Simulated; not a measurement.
# Cu3Pd: other elements on the same sites, part 3 of 3

The structure type of Cu3Pd is kept and its elements are changed: Pd → Ni; Cu → Sn. Wanted are volume, gap and formation energy of each.

DFT PBEsol, scalar-relativistic, plane waves, PAW. The steps go on from the part before.

## Step 7: Coarse relaxation (Sn3Pd)

The input, input.yaml:

```yaml
crystal:
  lattice:
    - [3.7503058251, 0.0, 0.0]
    - [0.0, 3.7503058251, 0.0]
    - [0.0, 0.0, 3.7503058251]
  atoms:
    - { symbol: Sn, position: [0.0, 0.5, 0.5] }
    - { symbol: Sn, position: [0.5, 0.0, 0.5] }
    - { symbol: Sn, position: [0.5, 0.5, 0.0] }
    - { symbol: Pd, position: [0.0, 0.0, 0.0] }
basis:
  ecutwfc: 420
kpoints:
  mp_grid: { grid: [6, 6, 6] }
hamiltonian:
  xc: pbesol
scf:
  occupations: { method: gaussian, width: 0.1 }
output:
  forces: true
  stress: true
  eigenvalues: true
relax:
  adjacent_minimum: "off"
  f_tol: 0.05
  max_steps: 60
  cell: { stress_tol: 0.5 }
```

Run with:

```sh
$ dft run input.yaml --threads 1 --pin off --max-ram 2560MiB --backend cpu --events-out ev --progress --plain --runs-dir out
```

The program printed:

```text
Warning: RAYON_NUM_THREADS=1 ignored (pool sized by the plan → 1); use --threads N
Engine: dft, aarch64-unknown-linux-gnu
Pseudopotentials: kind: paw
Pseudopotential: Sn, paw, valence charge 14, recommended cutoff 420 eV (normal), Sn.paw
Pseudopotential: Pd, paw, valence charge 18, recommended cutoff 420 eV (normal), Pd.paw
Functional definition: PBEsol
  exchange = pbesol_x
  correlation = pbesol_c
Crystal: 4 atoms, lattice volume = 52.747 Å³
Basis set: ecut = 420 eV, 1021 PW (Γ), exchange–correlation on 54×54×54 points (8 copies of the dense FFT grid, shifted against one another)
Bands: 36, of which v1, the nominal top of the filled ones, is band 30 counted from 1 (29 counted from 0)
Symmetry: 48 space group operations
Space group: Pm-3m (ITA 221), of the structure as read, at distance tolerance 3.8e-5 Å
k-points: 20 of 216
Non-local potential: Sn, projectors of the file, l = 0: 2, l = 1: 2, l = 2: 2, l = 3: 2
Non-local potential: Pd, projectors of the file, l = 0: 2, l = 1: 2, l = 2: 2, l = 3: 1
PAW form: soft (Blöchl's): semilocal exchange-correlation on the pseudo side does not see the compensation charge
PAW frozen core: Sn, regenerated for the run's functional, and the local potential with it (the file was generated under x = pbe(κ = 0.804, μ = 0.2195149727645171), c = pbe(β = 0.06672455060314922))
PAW frozen core: Pd, regenerated for the run's functional, and the local potential with it (the file was generated under x = pbe(κ = 0.804, μ = 0.2195149727645171), c = pbe(β = 0.06672455060314922))
PAW one-centre angular grid: Sn, 590 points (default); XC on 64 Gauss nodes
PAW one-centre angular grid: Pd, 590 points (default); XC on 64 Gauss nodes
Initial density: superposition of atomic densities (neutral atoms: chi_scale 0, normalization atom), corrected by the library's trained network
Initial wavefunctions: pseudopotential atomic-orbital guess
Functional: x = pbesol(κ = 0.804, μ = 0.12345679012345678), c = pbesol(β = 0.046)
SCF iter   1: F=—  HF=-24746.091964 eV  |F-HF|=—  |Δ(HF+E_count)|=         —  Δρ=1.41e-2  dr2=8.31e-2  ethr=1.77e-3  ⟨swp⟩=7.7  Hψ=3687  notcnv=0  defer=1
preconditioner: auto → Kerker (q_TF=auto, 2.788 Å⁻¹)  [metal: Δε(μ)=0.103 eV  Ē_g=20.206 eV  σ=0.100 eV  W_gap=0.48  n_scr=18 (ndim 8)  ℏωp=36.9 eV  f_vac=0.000  D(μ)=2.29/eV (n_scr^D=18)]
SCF iter   2: F=—  HF=-24746.075433 eV  |F-HF|=—  |Δ(HF+E_count)|=   1.65e-2  Δρ=5.92e-3  dr2=7.24e-3  ethr=1.38e-4  ⟨swp⟩=2.0  Hψ=1049  notcnv=0  defer=9
SCF iter   3: F=—  HF=-24746.074377 eV  |F-HF|=—  |Δ(HF+E_count)|=   1.06e-3  Δρ=2.29e-3  dr2=1.24e-3  ethr=1.21e-5  ⟨swp⟩=2.0  Hψ=1102  notcnv=0  defer=10
SCF iter   4: F=—  HF=-24746.073881 eV  |F-HF|=—  |Δ(HF+E_count)|=   4.97e-4  Δρ=3.24e-4  dr2=4.53e-5  ethr=2.06e-6  ⟨swp⟩=2.0  Hψ=1270  notcnv=0  defer=10
SCF iter   5: F=—  HF=-24746.073885 eV  |F-HF|=—  |Δ(HF+E_count)|=   4.14e-6  Δρ=1.15e-4  dr2=5.18e-6  ethr=7.56e-8  ⟨swp⟩=2.8  Hψ=1248  notcnv=0  defer=10
SCF iter   6: F=—  HF=-24746.073884 eV  |F-HF|=—  |Δ(HF+E_count)|=   9.05e-7  Δρ=1.80e-5  dr2=1.75e-7  ethr=8.63e-9  ⟨swp⟩=2.2  Hψ=898  notcnv=0  defer=10
SCF iter   7: F=-24746.073884 eV  HF=-24746.073884 eV  |F-HF|=4.74e-9  |Δ(HF+E_count)|=   2.97e-8  Δρ=2.95e-6  dr2=6.08e-9  ethr=1.67e-10  ⟨swp⟩=9.5  Hψ=3021  notcnv=0
SCF 1 converged in 7 iterations: F = -24746.073884 eV  dr2 = 6.08e-9
relax step   1: F+E_penalty+E_count = -24746.07388383 eV  Δ(F+E_penalty+E_count) = +0.000e0 eV  max|allowed force component| = 2.994e-29 eV/Å  Δτ_max = 0.0000 Å  P = +148.520 GPa  Ω = 52.747 Å³  (7 SCF iters, dr2 threshold 1.00e-7 eV, accepted)
Crystal: 4 atoms, lattice volume = 60.844 Å³
Basis set: ecut = 420 eV, 1213 PW (Γ), exchange–correlation on 54×54×54 points (8 copies of the dense FFT grid, shifted against one another)
Initial density: handed on by an earlier stage of this run
Initial wavefunctions: those handed on with the density
iter 1 solved again at ethr=8.34e-4 eV; its pass at ethr=3.10e-3 eV (dr2=5.00e-1 eV) is discarded
SCF iter   1: F=—  HF=-24751.639492 eV  |F-HF|=—  |Δ(HF+E_count)|=         —  Δρ=1.97e-2  dr2=5.00e-1  ethr=8.34e-4  ⟨swp⟩=1.1  Hψ=4324  notcnv=0
preconditioner: auto → Kerker (q_TF=auto, 2.722 Å⁻¹)  [metal: Δε(μ)=0.058 eV  Ē_g=19.228 eV  σ=0.100 eV  W_gap=0.31  n_scr=18 (ndim 8)  ℏωp=34.3 eV  f_vac=0.000  D(μ)=2.28/eV (n_scr^D=18)]
SCF iter   2: F=—  HF=-24751.550277 eV  |F-HF|=—  |Δ(HF+E_count)|=   8.92e-2  Δρ=8.96e-3  dr2=6.25e-2  ethr=8.34e-4  ⟨swp⟩=2.0  Hψ=946  notcnv=0
SCF iter   3: F=—  HF=-24751.536956 eV  |F-HF|=—  |Δ(HF+E_count)|=   1.33e-2  Δρ=4.31e-3  dr2=1.94e-2  ethr=1.04e-4  ⟨swp⟩=1.0  Hψ=880  notcnv=0
SCF iter   4: F=—  HF=-24751.531131 eV  |F-HF|=—  |Δ(HF+E_count)|=   5.82e-3  Δρ=6.92e-4  dr2=3.27e-4  ethr=3.23e-5  ⟨swp⟩=2.0  Hψ=908  notcnv=0
SCF iter   5: F=—  HF=-24751.531070 eV  |F-HF|=—  |Δ(HF+E_count)|=   6.10e-5  Δρ=1.07e-4  dr2=7.48e-6  ethr=5.45e-7  ⟨swp⟩=2.0  Hψ=914  notcnv=0
SCF iter   6: F=—  HF=-24751.531069 eV  |F-HF|=—  |Δ(HF+E_count)|=   1.04e-6  Δρ=3.08e-5  dr2=6.85e-7  ethr=1.25e-8  ⟨swp⟩=2.2  Hψ=1023  notcnv=0
SCF iter   7: F=-24751.531069 eV  HF=-24751.531069 eV  |F-HF|=2.79e-8  |Δ(HF+E_count)|=   1.60e-7  Δρ=8.48e-6  dr2=3.61e-8  ethr=6.67e-10  ⟨swp⟩=8.9  Hψ=3072  notcnv=0
SCF 2 converged in 7 iterations: F = -24751.531069 eV  dr2 = 3.61e-8
relax step   2: F+E_penalty+E_count = -24751.53106868 eV  Δ(F+E_penalty+E_count) = -5.457e0 eV  max|allowed force component| = 9.072e-30 eV/Å  Δτ_max = 0.0000 Å  P = +75.806 GPa  Ω = 60.844 Å³  energy of the carried Pulay correction = -1.490e-2 eV  (7 SCF iters, dr2 threshold 4.00e-7 eV, accepted)
Crystal: 4 atoms, lattice volume = 69.729 Å³
Basis set: ecut = 420 eV, 1357 PW (Γ), exchange–correlation on 54×54×54 points (8 copies of the dense FFT grid, shifted against one another)
iter 1 solved again at ethr=9.13e-4 eV; its pass at ethr=3.10e-3 eV (dr2=5.48e-1 eV) is discarded
SCF iter   1: F=—  HF=-24754.558017 eV  |F-HF|=—  |Δ(HF+E_count)|=         —  Δρ=1.94e-2  dr2=5.47e-1  ethr=9.13e-4  ⟨swp⟩=1.1  Hψ=4406  notcnv=0
preconditioner: auto → Kerker (q_TF=auto, 2.661 Å⁻¹)  [metal: Δε(μ)=0.063 eV  Ē_g=18.349 eV  σ=0.100 eV  W_gap=0.32  n_scr=26 (ndim 8)  ℏωp=32.1 eV  f_vac=0.000  D(μ)=3.47/eV (n_scr^D=26)]
SCF iter   2: F=—  HF=-24754.464189 eV  |F-HF|=—  |Δ(HF+E_count)|=   9.38e-2  Δρ=8.13e-3  dr2=4.95e-2  ethr=9.12e-4  ⟨swp⟩=2.0  Hψ=948  notcnv=0
SCF iter   3: F=—  HF=-24754.454340 eV  |F-HF|=—  |Δ(HF+E_count)|=   9.85e-3  Δρ=4.10e-3  dr2=1.94e-2  ethr=8.24e-5  ⟨swp⟩=1.0  Hψ=880  notcnv=0  defer=1
SCF iter   4: F=—  HF=-24754.448885 eV  |F-HF|=—  |Δ(HF+E_count)|=   5.45e-3  Δρ=6.44e-4  dr2=2.90e-4  ethr=3.23e-5  ⟨swp⟩=2.0  Hψ=1279  notcnv=0  defer=1
SCF iter   5: F=—  HF=-24754.448765 eV  |F-HF|=—  |Δ(HF+E_count)|=   1.20e-4  Δρ=1.10e-4  dr2=2.14e-5  ethr=4.83e-7  ⟨swp⟩=2.0  Hψ=897  notcnv=0  defer=1
SCF iter   6: F=—  HF=-24754.448760 eV  |F-HF|=—  |Δ(HF+E_count)|=   4.96e-6  Δρ=4.79e-5  dr2=8.66e-7  ethr=3.56e-8  ⟨swp⟩=3.0  Hψ=1290  notcnv=0  defer=1
SCF iter   7: F=-24754.448759 eV  HF=-24754.448759 eV  |F-HF|=3.50e-8  |Δ(HF+E_count)|=   4.13e-7  Δρ=1.24e-5  dr2=1.10e-7  ethr=6.67e-10  ⟨swp⟩=8.9  Hψ=3466  notcnv=0
SCF 3 converged in 7 iterations: F = -24754.448759 eV  dr2 = 1.10e-7
relax step   3: F+E_penalty+E_count = -24754.44875926 eV  Δ(F+E_penalty+E_count) = -2.918e0 eV  max|allowed force component| = 7.100e-30 eV/Å  Δτ_max = 0.0000 Å  P = +34.544 GPa  Ω = 69.729 Å³  energy of the carried Pulay correction = -2.901e-2 eV  (7 SCF iters, dr2 threshold 4.00e-7 eV, accepted)
[... 12 lines left out ...]
relax step   4: F+E_penalty+E_count = -24755.70264854 eV  Δ(F+E_penalty+E_count) = -1.254e0 eV  max|allowed force component| = 1.137e-29 eV/Å  Δτ_max = 0.0000 Å  P = +9.617 GPa  Ω = 79.401 Å³  energy of the carried Pulay correction = -4.226e-2 eV  (7 SCF iters, dr2 threshold 4.00e-7 eV, accepted)
[... 12 lines left out ...]
relax step   5: F+E_penalty+E_count = -24755.84426047 eV  Δ(F+E_penalty+E_count) = -1.416e-1 eV  max|allowed force component| = 3.484e-29 eV/Å  Δτ_max = 0.0000 Å  P = -2.269 GPa  Ω = 86.414 Å³  energy of the carried Pulay correction = -5.075e-2 eV  (7 SCF iters, dr2 threshold 4.00e-7 eV, accepted)
[... 12 lines left out ...]
relax step   6: F+E_penalty+E_count = -24755.85627611 eV  Δ(F+E_penalty+E_count) = -1.202e-2 eV  max|allowed force component| = 7.317e-29 eV/Å  Δτ_max = 0.0000 Å  P = -0.037 GPa  Ω = 84.981 Å³  energy of the carried Pulay correction = -4.908e-2 eV  (6 SCF iters, dr2 threshold 4.00e-7 eV, accepted)
[... 12 lines left out ...]
relax step   7: F+E_penalty+E_count = -24756.08606915 eV  Δ(F+E_penalty+E_count) = -2.298e-1 eV  max|allowed force component| = 8.276e-29 eV/Å  Δτ_max = 0.0000 Å  P = +4.458 GPa  Ω = 84.981 Å³  stress off target by 4.46e0 GPa  SCF on the basis re-selected at this cell (its energy is not comparable with the rows above)  (7 SCF iters)
[... 12 lines left out ...]
relax step   8: F+E_penalty+E_count = -24756.13790538 eV  Δ(F+E_penalty+E_count) = -5.184e-2 eV  max|allowed force component| = 9.164e-29 eV/Å  Δτ_max = 0.0000 Å  P = +1.561 GPa  Ω = 87.825 Å³  energy of the carried Pulay correction = -9.670e-4 eV  (6 SCF iters, dr2 threshold 4.00e-7 eV, accepted)
[... 10 lines left out ...]
relax step   9: F+E_penalty+E_count = -24756.14551196 eV  Δ(F+E_penalty+E_count) = -7.607e-3 eV  max|allowed force component| = 1.045e-29 eV/Å  Δτ_max = 0.0000 Å  P = +0.102 GPa  Ω = 89.439 Å³  energy of the carried Pulay correction = -1.615e-3 eV  (6 SCF iters, dr2 threshold 4.00e-7 eV, accepted)
iter 1 solved again at ethr=5.33e-8 eV; its pass at ethr=3.10e-3 eV (dr2=3.20e-5 eV) is discarded
SCF iter   1: F=—  HF=-24756.146810 eV  |F-HF|=—  |Δ(HF+E_count)|=         —  Δρ=1.68e-4  dr2=9.75e-7  ethr=5.33e-8  ⟨swp⟩=3.4  Hψ=4809  notcnv=0
preconditioner: auto → Kerker (q_TF=auto, 2.553 Å⁻¹)  [metal: Δε(μ)=0.080 eV  Ē_g=17.052 eV  σ=0.100 eV  W_gap=0.40  n_scr=26 (ndim 8)  ℏωp=28.3 eV  f_vac=0.000  D(μ)=3.25/eV (n_scr^D=26)]
SCF iter   2: F=—  HF=-24756.146799 eV  |F-HF|=—  |Δ(HF+E_count)|=   1.13e-5  Δρ=8.53e-5  dr2=2.46e-7  ethr=1.62e-9  ⟨swp⟩=2.0  Hψ=1162  notcnv=0
SCF iter   3: F=—  HF=-24756.146803 eV  |F-HF|=—  |Δ(HF+E_count)|=   3.81e-6  Δρ=1.18e-5  dr2=1.52e-8  ethr=4.10e-10  ⟨swp⟩=2.4  Hψ=1322  notcnv=0
iter 4 did not close the SCF: its close was put off for the readings that it lacked (scf_convergence_deferred on its scf_iter line)
SCF iter   4: F=-24756.146803 eV  HF=-24756.146803 eV  |F-HF|=7.28e-12  |Δ(HF+E_count)|=   6.29e-8  Δρ=1.28e-6  dr2=9.86e-10  ethr=2.53e-11  ⟨swp⟩=2.0  Hψ=890  notcnv=0
iter 5 did not close the SCF: its close was put off for the readings that it lacked (scf_convergence_deferred on its scf_iter line)
SCF iter   5: F=-24756.146803 eV  HF=-24756.146803 eV  |F-HF|=6.91e-11  |Δ(HF+E_count)|=  3.67e-10  Δρ=1.91e-7  dr2=7.80e-11  ethr=1.64e-12  ⟨swp⟩=2.1  Hψ=967  notcnv=0
SCF iter   6: F=-24756.146803 eV  HF=-24756.146803 eV  |F-HF|=1.09e-11  |Δ(HF+E_count)|=  2.91e-11  Δρ=8.61e-8  dr2=1.16e-11  ethr=1.00e-12  ⟨swp⟩=2.3  Hψ=1748  notcnv=0
SCF 10 converged in 6 iterations: F = -24756.146803 eV  dr2 = 1.16e-11
relax step  10: F+E_penalty+E_count = -24756.14680275 eV  Δ(F+E_penalty+E_count) = -1.291e-3 eV  max|allowed force component| = 1.532e-29 eV/Å  Δτ_max = 0.0000 Å  P = +0.075 GPa  Ω = 89.439 Å³  stress off target by 7.46e-2 GPa  SCF on the basis re-selected at this cell (its energy is not comparable with the rows above)  (6 SCF iters)
basis re-selected at this cell: Δ(F+E_penalty+E_count) = -1.291e-3 eV, ΔP = -0.027 GPa vs the last step (what re-selecting the basis moved, of the pressure what is left beyond the Pulay correction that the steps carried, after the strain that the cell walked since its last selection, with what the two solves' SCF thresholds leave and, on support functions, any second-order correction that the steps lacked; it is no measure of the basis error at this ecutwfc). This SCF's stress stands 7.46e-2 GPa from its target on what of the cell is left free (relax.cell.stress_tol is 5.00e-1 GPa) and its largest allowed force component is 1.53e-29 eV/Å (relax.f_tol is 5.00e-2 eV/Å): within both
SCF converged after 6 iterations
Free energy (F): -24756.146803 eV
Harris-Foulkes:  -24756.146803 eV  (|F-HF|=1.09e-11)
Internal energy: -24756.130543 eV  (E = F + TS)
E sigma→0 (E₀):  -24756.138673 eV
Entropy (-TS):   -0.016259 eV (-4.065 meV/atom)
Fermi energy:    13.269873 eV
--- Per-component energies (eV) ---
  E_band       = -392.810012
  E_kinetic    = 1077.619970
  E_local      = -4477.775769  (includes V_loc(G=0)·N_el)
  E_nonlocal   = 128.979835
  E_hartree    = 2386.426999
  E_xc         = -1307.560644
  E_vxc        = -504.273671  (∫ρ·V_xc dr)
  E_paw        = -15878.141003  (= ΣΔE_a)
  E_vpaw       = -1390.214528  (= ΣTr[D̂ρ^β])
  E_aug_tail   = 0.000206  (compensation charges beyond the density's cutoff)
  E_ewald      = -6686.837180
  E_core_change = 1.157043  (= ΣΔE_core)
  E_smearing   = -0.016259  (= −TS)
  E_closure    = -0.000000  (closes the sum)
  Σ components = -24756.146803   (vs F -24756.146803, Δ=0.00e0)
--- Forces (eV/Å), atoms counted from 1 ---
  atom   1  Sn    -0.00000000     0.00000000    -0.00000000
  atom   2  Sn     0.00000000     0.00000000    -0.00000000
  atom   3  Sn    -0.00000000    -0.00000000     0.00000000
  atom   4  Pd    -0.00000000     0.00000000     0.00000000
  max |Σ_I F_I| component: 1.45e-29 eV/Å
--- Stress (GPa, compression-positive) ---
        0.074596      -0.000000       0.000000
       -0.000000       0.074596       0.000000
        0.000000       0.000000       0.074596
  P = ⅓ Tr σ = 0.0746 GPa (0.746 kbar)
--- Band table (eV; the first three rows and the last of 20) ---
  k-point 0: bands = ["-70.5926", "-36.3734", "-36.3734", "-36.3734", "-8.2892", "-8.2892", "-8.2892", "-8.2629", "-8.1366", "-8.1366", "-8.0232", "-8.0232", "-8.0232", "-7.9879", "-7.9879", "-7.8980", "-7.8761", "-7.8761", "-7.8761", "1.8327", "8.4107", "8.4107", "10.0396", "10.0396", "10.0396", "10.9261", "10.9261", "10.9261", "11.9658", "11.9658", "13.7941", "16.2798", "16.2798", "16.2798", "18.2030", "18.2030"]
  k-point 1: bands = ["-70.5926", "-36.3735", "-36.3734", "-36.3734", "-8.2857", "-8.2640", "-8.2640", "-8.2457", "-8.1341", "-8.1219", "-8.0266", "-8.0237", "-8.0237", "-8.0020", "-7.9875", "-7.9108", "-7.9047", "-7.9047", "-7.8761", "2.0440", "7.1863", "8.5734", "9.9701", "9.9701", "10.4911", "10.9286", "11.1934", "11.1934", "11.6273", "12.4289", "14.7338", "15.9139", "15.9139", "16.0241", "17.0547", "17.8271"]
  k-point 2: bands = ["-70.5926", "-36.3738", "-36.3734", "-36.3734", "-8.2785", "-8.2030", "-8.1942", "-8.1942", "-8.1283", "-8.0845", "-8.0393", "-8.0338", "-8.0291", "-8.0291", "-7.9869", "-7.9767", "-7.9767", "-7.9440", "-7.8761", "2.6558", "5.4780", "9.0482", "9.8535", "9.8535", "10.8073", "10.8910", "10.9337", "11.9407", "11.9407", "13.0120", "14.5552", "14.5552", "15.3356", "15.7018", "17.3196", "18.3243"]
  k-point 19: bands = ["-70.5926", "-36.3738", "-36.3738", "-36.3738", "-8.1976", "-8.1976", "-8.1976", "-8.1645", "-8.1645", "-8.1645", "-8.1495", "-8.0169", "-8.0169", "-8.0169", "-7.9877", "-7.9877", "-7.8998", "-7.8998", "-7.8998", "6.2283", "6.2283", "6.2283", "7.7978", "9.2875", "9.2875", "9.2875", "11.1680", "11.1680", "11.7652", "11.7652", "11.7652", "12.6430", "20.5663", "20.5663", "21.0496", "21.0496"]
--- Relaxed structure (8 steps of the walk, 8 accepted, 2 SCFs on fresh bases) ---
  F+E_penalty+E_count = -24756.14680275 eV   max|allowed force component| = 1.532e-29 eV/Å   (the final SCF, on the basis selected at the relaxed cell)
  cell:  # Å, volume = 89.4386 Å³
    - [4.472066813424642, -4.501861245005164e-33, -2.1827206036388674e-33]
    - [-1.548768663611402e-33, 4.472066813424642, -1.925929944387236e-34]
    - [-1.925929944387236e-33, -3.851859888774472e-34, 4.472066813424642]
  atoms:
    - { symbol: Sn, position: [-7.5225503544288135e-37, 0.5, 0.5] }
    - { symbol: Sn, position: [0.5, -1.2704751712825586e-36, 0.5] }
    - { symbol: Sn, position: [0.5, 0.5, 1.3373422853322945e-37] }
    - { symbol: Pd, position: [-3.025736920937139e-36, 2.5075167853424644e-36, 1.337342285507803e-37] }
```

Run time: 53 s. Hardware: 1 thread of Arm Neoverse N1, shared host; peak memory 0.37 GiB.

The steps of the relaxation:

```csv
step,E - E(step 1) (eV/cell),largest force component (eV/Å),pressure (GPa),volume (Å³)
1,0.0000,0.0000,148.52,52.75
2,-5.4572,0.0000,75.81,60.84
3,-8.3749,0.0000,34.54,69.73
4,-9.6288,0.0000,9.62,79.40
5,-9.7704,0.0000,-2.27,86.41
6,-9.7824,0.0000,-0.04,84.98
7,-10.0122,0.0000,4.46,84.98
8,-10.0640,0.0000,1.56,87.83
9,-10.0716,0.0000,0.10,89.44
10,-10.0729,0.0000,0.07,89.44
```

Step 1 is the start. Steps 7, 10 each repeat the geometry before them on a plane-wave basis chosen anew, so the energy can jump there without any move.

|  | before | after | change |
| --- | --- | --- | --- |
| a (Å) | 3.750 | 4.472 | +19.2 % |
| b (Å) | 3.750 | 4.472 | +19.2 % |
| c (Å) | 3.750 | 4.472 | +19.2 % |
| volume (Å³/atom) | 13.19 | 22.36 | +69.6 % |
| shortest distance (Å) | 2.652 | 3.162 | +19.2 % |
| space group (0.01 Å) | Pm-3m | Pm-3m | same |

Forces and stress were held to the start's 48 operations: a distortion of lower symmetry was not tested.

## Step 8: The relaxation (Sn3Pd)

The input, input.yaml:

```yaml
crystal:
  lattice:
    - [4.4720668134, 0.0, 0.0]
    - [0.0, 4.4720668134, 0.0]
    - [0.0, 0.0, 4.4720668134]
  atoms:
    - { symbol: Sn, position: [0.0, 0.5, 0.5] }
    - { symbol: Sn, position: [0.5, 0.0, 0.5] }
    - { symbol: Sn, position: [0.5, 0.5, 0.0] }
    - { symbol: Pd, position: [0.0, 0.0, 0.0] }
basis:
  ecutwfc: 420
kpoints:
  mp_grid: { grid: [10, 10, 10] }
hamiltonian:
  xc: pbesol
scf:
  occupations: { method: gaussian, width: 0.1 }
output:
  forces: true
  stress: true
  eigenvalues: true
relax:
  adjacent_minimum: "off"
  f_tol: 0.01
  max_steps: 60
  cell: { stress_tol: 0.1 }
```

Run with:

```sh
$ dft run input.yaml --threads 1 --pin off --max-ram 2560MiB --backend cpu --events-out ev --progress --plain --runs-dir out
```

The program printed (excerpt; [...] marks lines left out):

```text
Warning: RAYON_NUM_THREADS=1 ignored (pool sized by the plan → 1); use --threads N
[...]
Pseudopotentials: kind: paw
Pseudopotential: Sn, paw, valence charge 14, recommended cutoff 420 eV (normal), Sn.paw
Pseudopotential: Pd, paw, valence charge 18, recommended cutoff 420 eV (normal), Pd.paw
Functional definition: PBEsol
[...]
Crystal: 4 atoms, lattice volume = 89.439 Å³
[...]
  cell:  # Å, volume = 89.0913 Å³
    - [4.466270844123522, -6.098778157226247e-34, 0.0]
    - [-5.456801509097168e-34, 4.466270844123522, -6.419766481290786e-35]
    - [-6.419766481290786e-35, -6.419766481290786e-35, 4.466270844123523]
  atoms:
    - { symbol: Sn, position: [1.2056172192300584e-36, 0.5, 0.49999999999999994] }
    - { symbol: Sn, position: [0.5, 4.486017559688218e-37, 0.49999999999999994] }
    - { symbol: Sn, position: [0.5, 0.5, 5.046769754702435e-37] }
    - { symbol: Pd, position: [1.2056172192105793e-36, 1.1215043901097681e-37, -3.925265364870106e-37] }
```

Run time: 66 s. Hardware: 1 thread of Arm Neoverse N1, shared host; peak memory 0.43 GiB.

The steps of the relaxation:

```
step  energy from step 1 (eV/cell)  largest force component (eV/Å)  pressure (GPa)  volume (Å³)
   1                        0.0000                          0.0000           -0.29        89.44
   2                       -0.0003                          0.0000            0.24        88.81
   3                       -0.0004                          0.0000            0.00        89.09
   4                       -0.0003                          0.0000            0.00        89.09
```

Step 1 is the start. Step 4 repeats the geometry before it on a plane-wave basis chosen anew for that cell, so its energy need not be comparable with the rows above.

|  | before | after | change |
| --- | --- | --- | --- |
| a (Å) | 4.472 | 4.466 | -0.1 % |
| b (Å) | 4.472 | 4.466 | -0.1 % |
| c (Å) | 4.472 | 4.466 | -0.1 % |
| volume (Å³/atom) | 22.36 | 22.27 | -0.4 % |
| shortest distance (Å) | 3.162 | 3.158 | -0.1 % |
| space group (0.01 Å) | Pm-3m | Pm-3m | same |

Forces and stress were held to the start's 48 operations: a distortion of lower symmetry was not tested.

## Step 9: Comparison

Lengths are those of the vectors of the cell that was run:

| swap | formula | volume (Å³/atom) | a (Å) | b (Å) | c (Å) | gap (eV) | space group | ΔH_f (eV/atom) |
| --- | --- | --- | --- | --- | --- | --- | --- | --- |
| none | Cu3Pd | 12.20 | 3.654 | 3.654 | 3.654 | metal | Pm-3m (221) | -0.095 |
| Pd → Ni | Cu3Ni | 11.02 | 3.533 | 3.533 | 3.533 | metal | Pm-3m (221) | 0.013 |
| Cu → Sn | Sn3Pd | 22.27 | 4.466 | 4.466 | 4.466 | metal | Pm-3m (221) | -0.044 |

Lengths are those of the computed cell. ΔH_f is taken against the elements in their standard states, computed with the same functional; temperature and zero-point motion are left out.

## Step 10: Results

The summary covers parts 1 to 3.

| quantity | value |
| --- | --- |
| Pd → Ni (Cu3Ni) | 11.02 Å³/atom, gap none (metal), ΔH_f +0.01 eV/atom |
| Cu → Sn (Sn3Pd) | 22.27 Å³/atom, gap none (metal), ΔH_f -0.04 eV/atom |

What this shows: The volume per atom runs from -9.6 % (Cu3Ni) to +82.6 % (Sn3Pd) against the relaxed parent. All of them are metals at this level. Cu3Pd has the lowest formation energy in this structure (-0.10 eV/atom). Cu3Ni lies above the elements, so it would not form from them in this structure. A negative value alone does not show stability: other structures and competing compounds were not computed. Starting moments were lost in some runs. A spin-polarised run here lost its starting moments, which speaks against magnetism, though one start doesn't rule it out.
